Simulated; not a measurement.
**V3Pt: single points about a listed cell**

Aim: see how energy, forces, stress and gap of V3Pt answer to further strains and shifts. Nothing is relaxed unless a step says so.

Computed with an electronic-structure code (DFT PBEsol, scalar-relativistic, plane waves, PAW, unless a step's input says otherwise).

## 1. The system as given

It takes space group Pm-3m (No. 221, cubic). The conventional cell has a = 3.918 Å, b = 3.918 Å, c = 3.918 Å, α = 90.00°, β = 90.00°, γ = 90.00°. Around V (site symmetry 4/mmm) lie 8 V at 2.77 Å and 4 Pt at 2.77 Å. Pt (site symmetry m-3m) has 12 V at 2.77 Å as nearest neighbours.

Structure file:

```cif
data_structure
_symmetry_space_group_name_H-M 'Pm-3m'
_symmetry_Int_Tables_number 221
_cell_length_a 3.9180
_cell_length_b 3.9180
_cell_length_c 3.9180
_cell_angle_alpha 90.000
_cell_angle_beta 90.000
_cell_angle_gamma 90.000
_cell_volume 60.14
loop_
_atom_site_label
_atom_site_type_symbol
_atom_site_symmetry_multiplicity
_atom_site_Wyckoff_symbol
_atom_site_fract_x
_atom_site_fract_y
_atom_site_fract_z
_atom_site_occupancy
V1 V 3 c 0.00000 0.50000 0.50000 1
Pt1 Pt 1 a 0.00000 0.00000 0.00000 1
```

The structure comes from the Crystallography Open Database.

## 2. A first look at the start

Contents of input.yaml:

```yaml
crystal:
  lattice:
    - [3.918, 0.0, 0.0]
    - [0.0, 3.918, 0.0]
    - [0.0, 0.0, 3.918]
  atoms:
    - { symbol: V, position: [0.0, 0.5, 0.5], spin: 2.0 }
    - { symbol: V, position: [0.5, 0.0, 0.5], spin: 2.0 }
    - { symbol: V, position: [0.5, 0.5, 0.0], spin: 2.0 }
    - { symbol: Pt, position: [0.0, 0.0, 0.0] }
basis:
  ecutwfc: 420
kpoints:
  mp_grid: { grid: [6, 6, 6] }
hamiltonian:
  xc: pbesol
scf:
  occupations: { method: gaussian, width: 0.1 }
  lower_state_search: "off"
output:
  forces: true
  stress: true
  eigenvalues: true
  populations: true
magnetization:
  spin_polarized: true
```

What it wrote, cut to the lines that bear on the results:

```text
Warning: RAYON_NUM_THREADS=1 ignored (pool sized by the plan → 1); use --threads N
[...]
Pseudopotentials: kind: paw
Pseudopotential: V, paw, valence charge 13, recommended cutoff 420 eV (normal), V.paw
Pseudopotential: Pt, paw, valence charge 18, recommended cutoff 420 eV (normal), Pt.paw
Functional definition: PBEsol
[...]
Crystal: 4 atoms, lattice volume = 60.144 Å³
Basis set: ecut = 420 eV, 1189 PW (Γ), exchange–correlation on 54×54×54 points (8 copies of the dense FFT grid, shifted against one another)
Bands: 38, of which v1, the nominal top of the filled ones, is band 29 counted from 1 (28 counted from 0)
Symmetry: 48 space group operations
Space group: Pm-3m (ITA 221), of the structure as read, at distance tolerance 3.9e-5 Å
Magnetic group: BNS 221.92 (UNI 1594), of the structure as read, at distance tolerance 3.9e-5 Å
k-points: 20 of 216
[...]
Starting moments: Σ|m| = 6 μB on 3 of 4 sites
[...]
SCF iter   1: F=—  HF=-21051.250450 eV  |F-HF|=—  |Δ(HF+E_count)|=         —  Δρ=1.91e-1 (↑1.61e-1 ↓1.91e-1)  dr2=1.48e2  dr2_m=1.23e0  M=4.019 μB ∫|m|=4.388 μB  β_m=0.30  ethr=3.10e-3  ⟨swp⟩=3.4  Hψ=4531  notcnv=0
[...]
spin=Collinear: Kerker preconditioning applied to the charge; magnetization (m = ρ↑ − ρ↓) channel mixes plain (no charge-response kernel on spin).
[...]
spin-set hold released at iteration 6 (site moments contracting): the magnetisation degrees of freedom join the quasi-Newton model from the next iteration; the mixer history was flushed
[...]
SCF iter  19: F=-21040.297676 eV  HF=-21040.297676 eV  |F-HF|=1.67e-10  |Δ(HF+E_count)|=  3.93e-10  Δρ=3.03e-7 (↑3.03e-7 ↓1.97e-7)  dr2=1.83e-10  dr2_m=2.72e-12  M=-0.000 μB ∫|m|=0.000 μB  ethr=1.28e-12  ⟨swp⟩=1.0  Hψ=4017  notcnv=0
WARN: the starting moments were not kept: the SCF closed with an absolute magnetisation of 2.5e-5 μB, where they sum to 6 μB in size (3 sites). That is at most 0.1 of that sum. Measured as dr2_m measures the in/out step, that magnetisation stands 1.1e-10 eV from none, at or under the [...]
SCF converged after 19 iterations
Magnetization: -0.0000 μB (28.5000 up, 28.5000 down)
Absolute magnetization: 0.0000 μB (∫|ρ↑−ρ↓|, with the PAW one-centre terms)
Spin contamination: 0.0000 ħ² per cell (⟨S²⟩ above its minimum at these occupations)
Per-site moments (μB) at R_I (Å): [(-7.0841403689355415e-6, 1.1428083020841686), (-7.084140368917123e-6, 1.1428083020841686), (-7.084140369045094e-6, 1.1428083020841686), (3.210202822803037e-7, 1.1428083020841686)]
Free energy (F): -21040.297676 eV
[...]
E sigma→0 (E₀):  -21040.279987 eV
Entropy (-TS):   -0.035378 eV (-8.844 meV/atom)
Fermi energy:    16.838501 eV
[...]
--- Forces (eV/Å), atoms counted from 1 ---
  atom   1  V      0.00000000    -0.00000000     0.00000000
  atom   2  V     -0.00000000    -0.00000000     0.00000000
  atom   3  V      0.00000000    -0.00000000     0.00000000
  atom   4  Pt     0.00000000    -0.00000000    -0.00000000
[...]
--- Stress (GPa, compression-positive) ---
      -19.374065       0.000000       0.000000
        0.000000     -19.374065      -0.000000
        0.000000      -0.000000     -19.374065
  P = ⅓ Tr σ = -19.3741 GPa (-193.741 kbar)
--- Band table (eV; the first three rows and the last of 40) ---
[...]
--- Löwdin populations: 4 sites ---
  site symbol       q [e]    m [muB]
     0      V     12.7930    -0.0000
     1      V     12.7930    -0.0000
     2      V     12.7930    -0.0000
     3     Pt     17.9090     0.0000
  spilling = 0.012493 (of n_electrons = 57.000000)
```

Run time: 11 s. Hardware: 1 thread of an Arm CPU, shared host; peak memory 0.37 GiB.

Per atom:

```
atom  Löwdin electrons
  V1             12.79
  V2             12.79
  V3             12.79
 Pt4             17.91
```

The Löwdin counts miss 0.71 of the 57 electrons, which the atomic orbitals do not span, so they are no charges.

From the probe: pressure -19.4 GPa, largest force 0.00 eV/Å, gap on this mesh none (metal). The gap decides the next run's mesh: 12×12×12 points.

## 3. Reference: the cell as listed

Contents of input.yaml:

```yaml
crystal:
  lattice:
    - [3.918, 0.0, 0.0]
    - [0.0, 3.918, 0.0]
    - [0.0, 0.0, 3.918]
  atoms:
    - { symbol: V, position: [0.0, 0.5, 0.5] }
    - { symbol: V, position: [0.5, 0.0, 0.5] }
    - { symbol: V, position: [0.5, 0.5, 0.0] }
    - { symbol: Pt, position: [0.0, 0.0, 0.0] }
basis:
  ecutwfc: 420
kpoints:
  mp_grid: { grid: [12, 12, 12] }
hamiltonian:
  xc: pbesol
scf:
  occupations: { method: gaussian, width: 0.1 }
output:
  forces: true
  stress: true
  eigenvalues: true
  populations: true
```

What it wrote, cut to the lines that bear on the results:

```text
Warning: RAYON_NUM_THREADS=1 ignored (pool sized by the plan → 1); use --threads N
[...]
[... 4 set-up lines as earlier in the session ...]
[...]
Crystal: 4 atoms, lattice volume = 60.144 Å³
Basis set: ecut = 420 eV, 1189 PW (Γ), exchange–correlation on 54×54×54 points (8 copies of the dense FFT grid, shifted against one another)
Bands: 35, of which v1, the nominal top of the filled ones, is band 29 counted from 1 (28 counted from 0)
[... 2 set-up lines as earlier in the session ...]
k-points: 84 of 1728
[...]
SCF iter   1: F=—  HF=-21040.303570 eV  |F-HF|=—  |Δ(HF+E_count)|=         —  Δρ=9.32e-3  dr2=4.15e-2  ethr=1.77e-3  ⟨swp⟩=3.8  Hψ=9055  notcnv=0
[...]
SCF converged after 7 iterations
Free energy (F): -21040.292029 eV
[...]
E sigma→0 (E₀):  -21040.273178 eV
Entropy (-TS):   -0.037702 eV (-9.425 meV/atom)
Fermi energy:    16.860720 eV
[...]
--- Forces (eV/Å), atoms counted from 1 ---
  atom   1  V      0.00000000     0.00000000     0.00000000
  atom   2  V      0.00000000    -0.00000000     0.00000000
  atom   3  V      0.00000000    -0.00000000     0.00000000
  atom   4  Pt     0.00000000    -0.00000000     0.00000000
[...]
--- Stress (GPa, compression-positive) ---
      -19.192103      -0.000000       0.000000
        0.000000     -19.192103       0.000000
        0.000000       0.000000     -19.192103
  P = ⅓ Tr σ = -19.1921 GPa (-191.921 kbar)
--- Band table (eV; the first three rows and the last of 84) ---
[...]
--- Löwdin populations: 4 sites ---
  site symbol       q [e]
     0      V     12.7912
     1      V     12.7912
     2      V     12.7912
     3     Pt     17.9124
  spilling = 0.012527 (of n_electrons = 57.000000)
```

It took 10 s on 1 thread of an Arm CPU, shared host; peak memory 0.41 GiB.

Per atom:

```
atom  Löwdin electrons
  V1             12.79
  V2             12.79
  V3             12.79
 Pt4             17.91
```

The Löwdin counts miss 0.71 of the 57 electrons, which the atomic orbitals do not span, so they are no charges.

## 4. A distortion that keeps the symmetry

Against the listed cell: strain xx, yy, zz, yz, xz, xy = +0.8, +0.8, +0.8, +0.0, +0.0, +0.0 %.

Edit input.yaml of step 3 so:

```diff
@@ -2,5 +2,5 @@
   lattice:
-    - [3.918, 0.0, 0.0]
-    - [0.0, 3.918, 0.0]
-    - [0.0, 0.0, 3.918]
+    - [3.94906974, 0.0, 0.0]
+    - [0.0, 3.94906974, 0.0]
+    - [0.0, 0.0, 3.94906974]
   atoms:
@@ -22,2 +22 @@
   eigenvalues: true
-  populations: true
```

What it wrote, cut to the lines that bear on the results:

```text
Warning: RAYON_NUM_THREADS=1 ignored (pool sized by the plan → 1); use --threads N
[...]
[... 4 set-up lines as earlier in the session ...]
[...]
Crystal: 4 atoms, lattice volume = 61.586 Å³
Basis set: ecut = 420 eV, 1213 PW (Γ), exchange–correlation on 54×54×54 points (8 copies of the dense FFT grid, shifted against one another)
Bands: 35, of which v1, the nominal top of the filled ones, is band 29 counted from 1 (28 counted from 0)
[... 2 set-up lines as earlier in the session ...]
k-points: 84 of 1728
[...]
SCF iter   1: F=—  HF=-21040.116368 eV  |F-HF|=—  |Δ(HF+E_count)|=         —  Δρ=9.30e-3  dr2=4.26e-2  ethr=1.77e-3  ⟨swp⟩=3.8  Hψ=9051  notcnv=0
[...]
SCF iter   7: F=-21040.104714 eV  HF=-21040.104714 eV  |F-HF|=3.06e-10  |Δ(HF+E_count)|=   2.16e-8  Δρ=3.88e-6  dr2=5.98e-9  ethr=1.75e-10  ⟨swp⟩=6.2  Hψ=10055  notcnv=0
[...]
SCF converged after 7 iterations
Free energy (F): -21040.104714 eV
[...]
E sigma→0 (E₀):  -21040.085282 eV
Entropy (-TS):   -0.038864 eV (-9.716 meV/atom)
Fermi energy:    16.376646 eV
[...]
--- Forces (eV/Å), atoms counted from 1 ---
  atom   1  V      0.00000000    -0.00000000     0.00000000
  atom   2  V      0.00000000    -0.00000000     0.00000000
  atom   3  V      0.00000000     0.00000000    -0.00000000
  atom   4  Pt     0.00000000     0.00000000    -0.00000000
[...]
--- Stress (GPa, compression-positive) ---
      -22.347266      -0.000000       0.000000
       -0.000000     -22.347266       0.000000
        0.000000       0.000000     -22.347266
  P = ⅓ Tr σ = -22.3473 GPa (-223.473 kbar)
--- Band table (eV; the first three rows and the last of 84) ---
[...]
```

Run time: 8.7 s. Hardware: 1 thread of an Arm CPU, shared host; peak memory 0.41 GiB.

## 5. A distortion that keeps the symmetry

What differs from the listed cell: strain xx, yy, zz, yz, xz, xy = -2.9, -2.9, -2.9, +0.0, +0.0, +0.0 %.

Edit input.yaml of step 4 so:

```diff
@@ -2,5 +2,5 @@
   lattice:
-    - [3.94906974, 0.0, 0.0]
-    - [0.0, 3.94906974, 0.0]
-    - [0.0, 0.0, 3.94906974]
+    - [3.80625864, 0.0, 0.0]
+    - [0.0, 3.80625864, 0.0]
+    - [0.0, 0.0, 3.80625864]
   atoms:
@@ -13,3 +13,3 @@
 kpoints:
-  mp_grid: { grid: [12, 12, 12] }
+  mp_grid: { grid: [10, 10, 10] }
 hamiltonian:
```

What it wrote, cut to the lines that bear on the results:

```text
Warning: RAYON_NUM_THREADS=1 ignored (pool sized by the plan → 1); use --threads N
[...]
[... 4 set-up lines as earlier in the session ...]
[...]
Crystal: 4 atoms, lattice volume = 55.144 Å³
Basis set: ecut = 420 eV, 1045 PW (Γ), exchange–correlation on 54×54×54 points (8 copies of the dense FFT grid, shifted against one another)
Bands: 35, of which v1, the nominal top of the filled ones, is band 29 counted from 1 (28 counted from 0)
[... 1 set-up line as earlier in the session ...]
Space group: Pm-3m (ITA 221), of the structure as read, at distance tolerance 3.8e-5 Å
k-points: 56 of 1000
[...]
SCF iter   1: F=—  HF=-21040.687195 eV  |F-HF|=—  |Δ(HF+E_count)|=         —  Δρ=1.06e-2  dr2=5.16e-2  ethr=1.77e-3  ⟨swp⟩=3.9  Hψ=6105  notcnv=0
[...]
SCF iter   7: F=-21040.672805 eV  HF=-21040.672805 eV  |F-HF|=6.95e-10  |Δ(HF+E_count)|=   1.42e-8  Δρ=2.79e-6  dr2=2.80e-9  ethr=1.75e-10  ⟨swp⟩=5.7  Hψ=6070  notcnv=0
[...]
SCF converged after 7 iterations
Free energy (F): -21040.672805 eV
[...]
E sigma→0 (E₀):  -21040.656413 eV
Entropy (-TS):   -0.032783 eV (-8.196 meV/atom)
Fermi energy:    18.718959 eV
[...]
--- Forces (eV/Å), atoms counted from 1 ---
  atom   1  V      0.00000000     0.00000000     0.00000000
  atom   2  V      0.00000000    -0.00000000    -0.00000000
  atom   3  V      0.00000000    -0.00000000     0.00000000
  atom   4  Pt     0.00000000    -0.00000000    -0.00000000
[...]
--- Stress (GPa, compression-positive) ---
       -3.921593       0.000000       0.000000
       -0.000000      -3.921593       0.000000
        0.000000       0.000000      -3.921593
  P = ⅓ Tr σ = -3.9216 GPa (-39.216 kbar)
--- Band table (eV; the first three rows and the last of 56) ---
[...]
```

Run time: 4.9 s. Hardware: 1 thread of an Arm CPU, shared host; peak memory 0.37 GiB.

## 6. A change within a subgroup

The change: strain xx, yy, zz, yz, xz, xy = -0.9, -0.9, -5.7, -2.3, +2.3, +6.0 %; atoms moved by 0.03 Å root mean square, at most 0.05 Å.

Contents of input.yaml:

```yaml
crystal:
  lattice:
    - [3.88246374, 0.23508, 0.08897778]
    - [0.23508, 3.88246374, -0.08897778]
    - [0.08897778, -0.08897778, 3.69361614]
  atoms:
    - { symbol: V, position: [-0.0024887572, 0.4983221143, 0.5016147659] }
    - { symbol: V, position: [0.5016778857, 0.0024887572, 0.5016147659] }
    - { symbol: V, position: [0.4978238113, 0.5021761887, 0.0078391136] }
    - { symbol: Pt, position: [0.0029870603, -0.0029870603, -0.0110686453] }
basis:
  ecutwfc: 420
kpoints:
  mp_grid: { grid: [10, 10, 10] }
hamiltonian:
  xc: pbesol
scf:
  occupations: { method: gaussian, width: 0.1 }
output:
  forces: true
  stress: true
  eigenvalues: true
```

What it wrote, cut to the lines that bear on the results:

```text
Warning: RAYON_NUM_THREADS=1 ignored (pool sized by the plan → 1); use --threads N
[...]
[... 4 set-up lines as earlier in the session ...]
[...]
Crystal: 4 atoms, lattice volume = 55.406 Å³
Basis set: ecut = 420 eV, 1093 PW (Γ), exchange–correlation on 54×54×50 points (8 copies of the dense FFT grid, shifted against one another)
Bands: 35, of which v1, the nominal top of the filled ones, is band 29 counted from 1 (28 counted from 0)
Symmetry: 2 space group operations
Space group: Cm (ITA 8), of the structure as read, at distance tolerance 3.8e-5 Å
k-points: 282 of 1000 (time reversal used)
[...]
SCF iter   1: F=—  HF=-21040.506564 eV  |F-HF|=—  |Δ(HF+E_count)|=         —  Δρ=1.21e-2  dr2=5.78e-2  ethr=1.77e-3  ⟨swp⟩=4.0  Hψ=30924  notcnv=0
[...]
SCF iter   7: F=-21040.490415 eV  HF=-21040.490415 eV  |F-HF|=3.55e-9  |Δ(HF+E_count)|=   3.94e-8  Δρ=4.61e-6  dr2=8.87e-9  ethr=1.75e-10  ⟨swp⟩=6.5  Hψ=34097  notcnv=0
[...]
SCF converged after 7 iterations
Free energy (F): -21040.490415 eV
[...]
E sigma→0 (E₀):  -21040.477530 eV
Entropy (-TS):   -0.025770 eV (-6.443 meV/atom)
Fermi energy:    18.697995 eV
[...]
--- Forces (eV/Å), atoms counted from 1 ---
  atom   1  V      0.02728416     0.00679822    -0.14825168
  atom   2  V     -0.00679822    -0.02728416    -0.14825168
  atom   3  V      0.10819638    -0.10819638    -0.08381437
  atom   4  Pt    -0.12867585     0.12867585     0.38031025
[...]
--- Stress (GPa, compression-positive) ---
       -2.751638      -7.547669      -1.600518
       -7.547669      -2.751638       1.600518
       -1.600517       1.600517      -3.318039
  P = ⅓ Tr σ = -2.9404 GPa (-29.404 kbar)
--- Band table (eV; the first three rows and the last of 282) ---
[...]
```

Wall time 40 s (1 thread of an Arm CPU, shared host); peak memory 0.63 GiB.

Sizes of the forces (eV/Å): V1 0.15, V2 0.15, V3 0.17, Pt4 0.42.

## 7. A distortion of lower symmetry

What differs from the listed cell: strain xx, yy, zz, yz, xz, xy = +4.2, +4.2, +4.2, -1.0, +1.0, -1.0 %; atoms moved by 0.03 Å root mean square, at most 0.03 Å.

Contents of input.yaml:

```yaml
crystal:
  lattice:
    - [4.08326124, -0.03918, 0.03918]
    - [-0.03918, 4.08326124, -0.03918]
    - [0.03918, -0.03918, 4.08326124]
  atoms:
    - { symbol: V, position: [0.0049418583, 0.4988696018, 0.4928385659] }
    - { symbol: V, position: [0.4928385659, -0.0049418583, 0.5011303982] }
    - { symbol: V, position: [0.5011303982, 0.5071614341, 0.0049418583] }
    - { symbol: Pt, position: [0.0010891776, -0.0010891776, 0.0010891776] }
basis:
  ecutwfc: 420
kpoints:
  mp_grid: { grid: [9, 9, 9] }
hamiltonian:
  xc: pbesol
scf:
  occupations: { method: gaussian, width: 0.1 }
output:
  forces: true
  stress: true
  eigenvalues: true
```

What it wrote, cut to the lines that bear on the results:

```text
Warning: RAYON_NUM_THREADS=1 ignored (pool sized by the plan → 1); use --threads N
[...]
[... 4 set-up lines as earlier in the session ...]
[...]
Crystal: 4 atoms, lattice volume = 68.062 Å³
Basis set: ecut = 420 eV, 1335 PW (Γ), exchange–correlation on 60×60×60 points (8 copies of the dense FFT grid, shifted against one another)
Bands: 35, of which v1, the nominal top of the filled ones, is band 29 counted from 1 (28 counted from 0)
Symmetry: 3 space group operations
Space group: R3 (ITA 146), of the structure as read, at distance tolerance 4.1e-5 Å
k-points: 125 of 729 (time reversal used)
[...]
SCF iter   1: F=—  HF=-21039.002342 eV  |F-HF|=—  |Δ(HF+E_count)|=         —  Δρ=1.02e-2  dr2=5.92e-2  ethr=1.77e-3  ⟨swp⟩=3.6  Hψ=13228  notcnv=0
[...]
SCF iter   7: F=-21038.988426 eV  HF=-21038.988426 eV  |F-HF|=3.82e-9  |Δ(HF+E_count)|=   3.82e-8  Δρ=5.58e-6  dr2=1.38e-8  ethr=1.75e-10  ⟨swp⟩=6.4  Hψ=16109  notcnv=0
[...]
SCF converged after 7 iterations
Free energy (F): -21038.988426 eV
[...]
E sigma→0 (E₀):  -21038.969744 eV
Entropy (-TS):   -0.037363 eV (-9.341 meV/atom)
Fermi energy:    14.449725 eV
[...]
--- Forces (eV/Å), atoms counted from 1 ---
  atom   1  V     -0.01993657    -0.03464142     0.06623506
  atom   2  V      0.06623506     0.01993657     0.03464142
  atom   3  V      0.03464142    -0.06623506    -0.01993657
  atom   4  Pt    -0.08093799     0.08093799    -0.08093799
[...]
--- Stress (GPa, compression-positive) ---
      -31.588574       0.255092      -0.255092
        0.255092     -31.588574       0.255092
       -0.255092       0.255092     -31.588574
  P = ⅓ Tr σ = -31.5886 GPa (-315.886 kbar)
--- Band table (eV; the first three rows and the last of 125) ---
[...]
```

Run time: 22 s. Hardware: 1 thread of an Arm CPU, shared host; peak memory 0.47 GiB.

## 8. Summary of results

| step | case | energy (meV/atom) | pressure (GPa) | largest force (eV/Å) | gap on the mesh (eV) |
| --- | --- | --- | --- | --- | --- |
|  | listed cell | 0 | -19.2 | 0.00 | 0.00 |
| 4 | a distortion that keeps the symmetry | +47.0 | -22.3 | 0.00 | 0.00 |
| 5 | a distortion that keeps the symmetry | -95.8* | -3.9 | 0.00 | 0.00 |
| 6 | a change within a subgroup | -51.1* | -2.9 | 0.42 | 0.00 |
| 7 | a distortion of lower symmetry | +325.9* | -31.6 | 0.14 | 0.00 |

Energies are counted from the listed cell, with the smearing taken to zero; a star marks another k mesh, which can shift energies by itself, so starred rows don't rank against the others. A gap of 0.00 means none on the mesh at this level.

What this shows: At the listed geometry the pressure is -19.2 GPa and the largest force 0.00 eV/Å: not this functional's equilibrium. The costliest is step 7, at 326 meV/atom. Among the distorted cells of the listed formula and level the largest force, 0.42 eV/Å, acts on Pt4 in step 6. The distorted cells of the listed formula and level show no gap on the mesh. Spin-orbit coupling is left out for Pt.

Hardware for the timed runs behind this: one thread of Arm Neoverse V1 or Arm Neoverse V2 (where recorded). Some machines were shared with other jobs. The program was a development build.
